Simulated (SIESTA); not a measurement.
# KHfO3 under changes of volume

One of the cells (14.877 Å³/atom); the others are scaled copies at fixed shape and fractional positions:

```
Hf K O
1.0
     4.20562    0.00000    0.00000
     0.00000    4.20562    0.00000
     0.00000    0.00000    4.20562
Hf K O
1 1 3
Direct
  0.00000 0.00000 0.00000
  0.50000 0.50000 0.50000
  0.00000 0.00000 0.50000
  0.00000 0.50000 0.00000
  0.50000 0.00000 0.00000
```

The cell comes from a database or a generator and needn't be the stable form of this composition.

* Program: SIESTA 5.4.2
* Functional: PBEsol
* Potentials or basis: PseudoDojo 0.4 standard (PBEsol files)
* Basis: DZP (energy shift 0.003 Ry; two zetas on semicore shells; d shell added on K)
* Grid cutoff: 800 Ry
* Energy shift: 0.003 Ry
* k mesh: 7 × 7 × 7
* Occupations: fermi-dirac, width 0.05 eV
* Spin: no spin polarisation

```tsv
volume (Å³/atom)	energy over the lowest point (meV/atom)	pressure (GPa)
13.710	?	?
14.002	2.95	3.2
14.294	0.00	0.0
14.877	9.89	-5.3
15.169	21.76	-7.6
15.461	37.59	-9.7
```

What does the run at 13.710 Å³/atom give?

Energy over the lowest point 11.90 meV/atom; pressure 6.7 GPa.

Worked out: A Birch-Murnaghan fit of order 3 (a polynomial in V^(-2/3)) to the other rows has its minimum at 14.30 Å³/atom with B0 = V·E''(V) = 146 GPa and B' = 4.1. It gives 11.98 meV/atom at 13.710 Å³/atom, against the run's 11.90, and -dE/dV = 6.7 GPa, against 6.7.

Energies are extrapolated to zero smearing.

Caveats: short orbitals over semicore shells can move pressures by several GPa; the basis of atomic orbitals isn't converged, which shifts pressures, moduli and gaps; an odd number of electrons without spin polarisation forces a metal; a magnetic or distorted state may lie lower.

Timing: 6 timed runs behind this (PBEsol single point; inputs of 5 atoms) needed 2.9 to 3.5 min of wall time each (median 3.1 min), on one thread of Intel Xeon Platinum 8488C (Sapphire Rapids). Launch command of the longest: `siesta < KHfO3.fdf > KHfO3.out 2>&1`. The hosts were shared with other jobs.
